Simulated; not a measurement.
**BaMg2P2(001) (P-3m1 bulk, slab 13 Å thick): simulated STM**

Aim: relax BaMg2P2(001) (P-3m1 bulk, slab 13 Å thick), then simulate its STM images at several biases.

Program: an electronic-structure code. Level of theory: DFT PBE, scalar-relativistic, plane waves, PAW. These are calculated values, not measurements.

## Step 1: The structure to begin with

It takes space group P3m1 (No. 156, trigonal). Conventional cell: a = 4.374 Å, b = 4.374 Å, c = 31.127 Å, α = 90.00°, β = 90.00°, γ = 120.00°. Ba (site symmetry 3m) has 3 P at 3.30 Å as nearest neighbours. Around P (site symmetry 3m) lie 4 Mg at 2.62 to 2.64 Å and 3 Ba at 3.30 Å. Around Mg (site symmetry 3m) lie 4 P at 2.62 to 2.64 Å. Ba (site symmetry 3m) is surrounded by 6 P at 3.30 Å. Only part of the 10 independent sites is listed.

As a file:

```
Ba P Mg
1.0
     4.37428    0.00000    0.00000
    -2.18714    3.78824    0.00000
     0.00000    0.00000   31.12742
Ba P Mg
2 4 4
Direct
  0.00000 0.00000 0.28913
  0.00000 0.00000 0.53415
  0.33333 0.66667 0.35743
  0.66667 0.33333 0.46585
  0.33333 0.66667 0.60245
  0.66667 0.33333 0.71087
  0.66667 0.33333 0.38178
  0.33333 0.66667 0.44150
  0.66667 0.33333 0.62680
  0.33333 0.66667 0.68651
```

Slab cut from the bulk at the bulk's listed lattice constants, lower half held.

## Step 2: Relaxing the atoms

File input.yaml:

```yaml
crystal:
  lattice:
    - [4.37427701, 0.0, 0.0]
    - [-2.1871385, 3.78823501, 0.0]
    - [0.0, 0.0, 31.1274215297]
  atoms:
    - { symbol: Ba, position: [0.0, 0.0, 0.2891341318] }
    - { symbol: P, position: [0.33333333, 0.66666666, 0.3574324312] }
    - { symbol: Mg, position: [0.66666667, 0.33333334, 0.381783441] }
    - { symbol: Mg, position: [0.33333333, 0.66666666, 0.4414998405] }
    - { symbol: P, position: [0.66666667, 0.33333334, 0.4658508503] }
    - { symbol: Ba, position: [0.0, 0.0, 0.5341491497] }
    - { symbol: P, position: [0.33333333, 0.66666666, 0.6024474391] }
    - { symbol: Mg, position: [0.66666667, 0.33333334, 0.6267984589] }
    - { symbol: Mg, position: [0.33333333, 0.66666666, 0.6865148484] }
    - { symbol: P, position: [0.66666667, 0.33333334, 0.7108658682] }
basis:
  ecutwfc: 420.0
  fft_grid_basis: typed
kpoints:
  mp_grid: { grid: [9, 9, 1] }
hamiltonian:
  xc: pbe
  pseudopotentials: { kind: paw }
scf:
  occupations: { method: gaussian, width: 0.05 }
output:
  forces: true
  eigenvalues: true
efield:
  axis: 3
  dipole_correction: true
  ramp_width: 0.04
relax:
  adjacent_minimum: "off"
  f_tol: 0.04
  max_steps: 40
  constraints: [{ sites: [0, 1, 2, 3, 4] }]
```

Started as:

```
$ dft run input.yaml --threads 1 --pin off --max-ram 2211MiB --backend cpu --events-out ev --progress --plain --runs-dir out
```

Log:

```text
Warning: RAYON_NUM_THREADS=1 ignored (pool sized by the plan → 1); use --threads N
Engine: dft, aarch64-unknown-linux-gnu
Pseudopotentials: kind: paw
Pseudopotential: Ba, paw, valence charge 10, recommended cutoff 420 eV (normal), Ba.paw
Pseudopotential: P, paw, valence charge 5, recommended cutoff 420 eV (normal), P.paw
Pseudopotential: Mg, paw, valence charge 10, recommended cutoff 420 eV (normal), Mg.paw
Functional definition: PBE
  parameter kappa = 0.804
  parameter beta = 0.06672455060314922
  exchange = pbe_x(kappa = kappa, mu = beta*pi^2/3)
  correlation = pbe_c(beta = beta)
Crystal: 10 atoms, lattice volume = 515.806 Å³
Basis set: ecut = 420 eV, 10143 PW (Γ), exchange–correlation on 60×60×432 points (8 copies of the dense FFT grid, shifted against one another)
Bands: 50, of which v1, the nominal top of the filled ones, is band 40 counted from 1 (39 counted from 0)
Symmetry: 6 space group operations
Space group: P3m1 (ITA 156), of the structure as read, at distance tolerance 8.0e-5 Å
k-points: 12 of 81 (time reversal used)
Non-local potential: Ba, projectors of the file, l = 0: 3, l = 1: 2, l = 2: 2, l = 3: 2
Non-local potential: P, projectors of the file, l = 0: 2, l = 1: 2, l = 2: 2
Non-local potential: Mg, projectors of the file, l = 0: 3, l = 1: 2, l = 2: 1
PAW form: soft (Blöchl's): semilocal exchange-correlation on the pseudo side does not see the compensation charge
PAW one-centre angular grid: Ba, 194 points (default); XC on 64 Gauss nodes
PAW one-centre angular grid: P, 110 points (default); XC on 64 Gauss nodes
PAW one-centre angular grid: Mg, 110 points (default); XC on 64 Gauss nodes
Initial density: superposition of atomic densities (neutral atoms: chi_scale 0, normalization atom), corrected by the library's trained network
Initial wavefunctions: pseudopotential atomic-orbital guess
Functional: x = pbe(κ = 0.804, μ = 0.2195149727645171), c = pbe(β = 0.06672455060314922)
SCF iter   1: F=—  HF=-22623.391860 eV  |F-HF|=—  |Δ(HF+E_count)|=         —  Δρ=2.45e-3  dr2=5.94e-1  ethr=1.77e-3  p=-0.342 e·Å  D=-1.20e-1 V/Å  ΔV_dip=3.74 eV  dr2_dipole=5.96e-1  V_vac-E_F(+/−)=6.62/2.88 eV  ⟨swp⟩=16.8  Hψ=4198  notcnv=0  defer=16
efield: sawtooth ramp at fractional position 0.9800 (placed from the atoms, in the widest stretch of the axis that holds none; the zero of the levels goes with the place), width 0.0400; the density the first Hamiltonian is built on has a dipole p = -0.342 e·Å; the dipole correction subtracts the counter field D = -1.20e-1 V/Å, which shifts the + side's vacuum level by +3.74 eV against the − side's; the planar-averaged density in the ramp window peaks in size at 1.1e-5 e/Å³
preconditioner: auto → LDOS  [metal: Δε(μ)=0.037 eV  Ē_g=8.590 eV  σ=0.050 eV  W_gap=0.40  n_scr=84 (ndim 8)  ℏωp=10.8 eV  f_vac=0.447  D(μ)=8.00/eV (n_scr^D=34)  β→1.0]
SCF iter   2: F=—  HF=-22623.380113 eV  |F-HF|=—  |Δ(HF+E_count)|=   1.17e-2  Δρ=1.20e-3  dr2=3.61e-2  ethr=7.42e-4  p=-0.305 e·Å  D=-1.07e-1 V/Å  ΔV_dip=3.33 eV  dr2_dipole=2.17e-2  V_vac-E_F(+/−)=6.46/3.14 eV  ⟨swp⟩=2.7  Hψ=768  notcnv=0  defer=38
SCF iter   3: F=—  HF=-22623.379723 eV  |F-HF|=—  |Δ(HF+E_count)|=   3.90e-4  Δρ=8.20e-4  dr2=1.58e-2  ethr=4.52e-5  p=-0.304 e·Å  D=-1.07e-1 V/Å  ΔV_dip=3.32 eV  dr2_dipole=8.56e-3  V_vac-E_F(+/−)=6.42/3.10 eV  ⟨swp⟩=2.0  Hψ=818  notcnv=0  defer=44
SCF iter   4: F=—  HF=-22623.379011 eV  |F-HF|=—  |Δ(HF+E_count)|=   7.12e-4  Δρ=2.40e-4  dr2=2.12e-3  ethr=1.98e-5  p=-0.302 e·Å  D=-1.06e-1 V/Å  ΔV_dip=3.30 eV  dr2_dipole=4.83e-4  V_vac-E_F(+/−)=6.41/3.11 eV  ⟨swp⟩=1.9  Hψ=642  notcnv=0  defer=44
SCF iter   5: F=—  HF=-22623.379085 eV  |F-HF|=—  |Δ(HF+E_count)|=   7.36e-5  Δρ=2.09e-4  dr2=3.29e-3  ethr=2.65e-6  p=-0.305 e·Å  D=-1.07e-1 V/Å  ΔV_dip=3.33 eV  dr2_dipole=2.32e-3  V_vac-E_F(+/−)=6.41/3.09 eV  ⟨swp⟩=2.0  Hψ=670  notcnv=0  defer=44
SCF iter   6: F=—  HF=-22623.379069 eV  |F-HF|=—  |Δ(HF+E_count)|=   1.60e-5  Δρ=7.65e-5  dr2=3.36e-4  ethr=2.65e-6  p=-0.306 e·Å  D=-1.07e-1 V/Å  ΔV_dip=3.34 eV  dr2_dipole=1.28e-4  V_vac-E_F(+/−)=6.41/3.07 eV  ⟨swp⟩=1.2  Hψ=564  notcnv=0  defer=44
SCF iter   7: F=—  HF=-22623.379073 eV  |F-HF|=—  |Δ(HF+E_count)|=   4.04e-6  Δρ=4.10e-5  dr2=5.92e-5  ethr=4.20e-7  p=-0.306 e·Å  D=-1.07e-1 V/Å  ΔV_dip=3.34 eV  dr2_dipole=1.49e-5  V_vac-E_F(+/−)=6.41/3.06 eV  ⟨swp⟩=2.0  Hψ=648  notcnv=0  defer=44
SCF iter   8: F=-22623.379055 eV  HF=-22623.379068 eV  |F-HF|=1.28e-5  |Δ(HF+E_count)|=   4.63e-6  Δρ=1.63e-5  dr2=1.26e-5  ethr=5.00e-8  p=-0.306 e·Å  D=-1.07e-1 V/Å  ΔV_dip=3.34 eV  dr2_dipole=2.83e-6  V_vac-E_F(+/−)=6.41/3.06 eV  ⟨swp⟩=16.5  Hψ=3205  notcnv=0
SCF 1 converged in 8 iterations: F = -22623.379055 eV  dr2 = 1.26e-5
relax step   1: F+E_penalty+E_count = -22623.37905519 eV  Δ(F+E_penalty+E_count) = +0.000e0 eV  max|allowed force component| = 7.567e-1 eV/Å  Δτ_max = 0.0000 Å  (8 SCF iters, dr2 threshold 4.00e-5 eV, accepted)
[... 13 lines left out ...]
relax step   2: F+E_penalty+E_count = -22623.47120191 eV  Δ(F+E_penalty+E_count) = -9.215e-2 eV  max|allowed force component| = 3.689e-1 eV/Å  Δτ_max = 0.0787 Å  (7 SCF iters, dr2 threshold 3.58e-5 eV, accepted)
[... 13 lines left out ...]
relax step   3: F+E_penalty+E_count = -22623.50947021 eV  Δ(F+E_penalty+E_count) = -3.827e-2 eV  max|allowed force component| = 7.762e-2 eV/Å  Δτ_max = 0.1962 Å  (9 SCF iters, dr2 threshold 8.50e-6 eV, accepted)
[... 15 lines left out ...]
relax step   4: F+E_penalty+E_count = -22623.51171124 eV  Δ(F+E_penalty+E_count) = -2.241e-3 eV  max|allowed force component| = 5.512e-2 eV/Å  Δτ_max = 0.0620 Å  (12 SCF iters, accepted)
[... 14 lines left out ...]
relax step   5: F+E_penalty+E_count = -22623.51258334 eV  Δ(F+E_penalty+E_count) = -8.721e-4 eV  max|allowed force component| = 6.724e-3 eV/Å  Δτ_max = 0.0164 Å  (11 SCF iters, accepted)
SCF converged after 11 iterations
Free energy (F): -22623.512583 eV
Harris-Foulkes:  -22623.512583 eV  (|F-HF|=1.19e-8)
Internal energy: -22623.497726 eV  (E = F + TS)
E sigma→0 (E₀):  -22623.505155 eV
Entropy (-TS):   -0.014857 eV (-1.486 meV/atom)
Fermi energy:    1.006826 eV
Dipole field:    D = -0.093156 V/Å  (p = -0.265543 e·Å, saw-weighted, corrected)
Work function:   Φ+ = 5.9598 eV   Φ− = 3.0601 eV
Levels:          The Fermi level and band energies are counted from a zero that moves with the ramp; work functions are not
--- Per-component energies (eV) ---
  E_band       = -1912.909298
  E_kinetic    = 916.256918
  E_local      = -55880.769378  (includes V_loc(G=0)·N_el)
  E_nonlocal   = 631.377329
  E_hartree    = 26647.388749
  E_xc         = -696.732702
  E_vxc        = -662.005303  (∫ρ·V_xc dr)
  E_paw        = -13898.641728  (= ΣΔE_a)
  E_vpaw       = -213.710376  (= ΣTr[D̂ρ^β])
  E_aug_tail   = -0.000006  (compensation charges beyond the density's cutoff)
  E_efield     = 0.012368  (sawtooth field / dipole correction)
  E_vefield    = 1.181322  (∫n·V_field dr)
  E_ewald      = 19657.610723
  E_smearing   = -0.014857  (= −TS)
  E_closure    = 0.000000  (closes the sum)
  Σ components = -22623.512583   (vs F -22623.512583, Δ=0.00e0)
--- Forces (eV/Å), atoms counted from 1 ---
  atom   1  Ba     0.00000000     0.00000000     0.37603063
  atom   2  P     -0.00000000    -0.00000000    -0.76528629
  atom   3  Mg    -0.00000000     0.00000000     0.24056058
  atom   4  Mg     0.00000000    -0.00000000     0.49185535
  atom   5  P     -0.00000000     0.00000000    -0.34713201
  atom   6  Ba    -0.00000000     0.00000000     0.00106740
  atom   7  P      0.00000000    -0.00000000     0.00672423
  atom   8  Mg    -0.00000000     0.00000000     0.00222358
  atom   9  Mg     0.00000000    -0.00000000    -0.00241832
  atom  10  P     -0.00000000     0.00000000    -0.00365067
  max |Σ_I F_I| component: 2.55e-5 eV/Å
--- Band table (eV; the first three rows and the last of 12) ---
  k-point 0: bands = ["-74.8743", "-74.4948", "-73.6555", "-73.5991", "-41.6320", "-41.6320", "-41.6210", "-41.2690", "-41.2390", "-41.2390", "-40.4483", "-40.3915", "-40.3915", "-40.3577", "-40.3577", "-40.3427", "-27.9629", "-26.0576", "-13.2751", "-12.9673", "-12.9673", "-11.6154", "-11.1331", "-11.1331", "-9.2690", "-8.4042", "-7.9638", "-7.3578", "-2.7879", "-1.4503", "-0.7964", "-0.6533", "-0.6533", "0.1175", "0.1175", "0.4879", "0.6632", "0.6632", "0.9334", "1.2479", "1.2479", "1.8079", "2.5704", "2.9533", "2.9533", "3.2985", "3.5851", "3.8202", "3.8202", "3.9173"]
[... 3 lines left out ...]
--- Relaxed structure (5 steps of the walk, 5 accepted, 0 SCFs on fresh bases) ---
  F+E_penalty+E_count = -22623.51258334 eV   max|allowed force component| = 6.724e-3 eV/Å
  atoms:
    - { symbol: Ba, position: [0.0, 0.0, 0.2891341318] }
    - { symbol: P, position: [0.3333333333333334, 0.6666666666666666, 0.3574324312] }
    - { symbol: Mg, position: [0.6666666666666665, 0.3333333333333333, 0.381783441] }
    - { symbol: Mg, position: [0.3333333333333334, 0.6666666666666666, 0.4414998405] }
    - { symbol: P, position: [0.6666666666666665, 0.3333333333333333, 0.4658508503] }
    - { symbol: Ba, position: [1.5289721043647388e-18, 4.728362067709246e-28, 0.536505365741094] }
    - { symbol: P, position: [0.3333333333333334, 0.6666666666666666, 0.6003041307851392] }
    - { symbol: Mg, position: [0.6666666666666665, 0.3333333333333333, 0.6277405619327198] }
    - { symbol: Mg, position: [0.3333333333333334, 0.6666666666666666, 0.6968842277684405] }
    - { symbol: P, position: [0.6666666666666665, 0.3333333333333333, 0.7090903195604589] }
```

Run time: 3.9 min. Hardware: 1 thread of Arm Neoverse V1, shared host; peak memory 0.7 GiB.

Step by step:

```csv
step,energy from step 1 (eV/cell),largest force component (eV/Å)
1,0.0000,0.7567
2,-0.0921,0.3689
3,-0.1304,0.0776
4,-0.1327,0.0551
5,-0.1335,0.0067
```

Step 1 is the start.

The cell repeats along c, and a dipole correction in the vacuum removes the field between the copies.

Atoms 1, 2, 3, 4, 5, counted from 1, stay fixed.

From the log: work function 5.96 eV (top face), 3.06 eV (bottom face); dipole along +c -0.266 e·Å per cell.

[end of part 1 of 2]
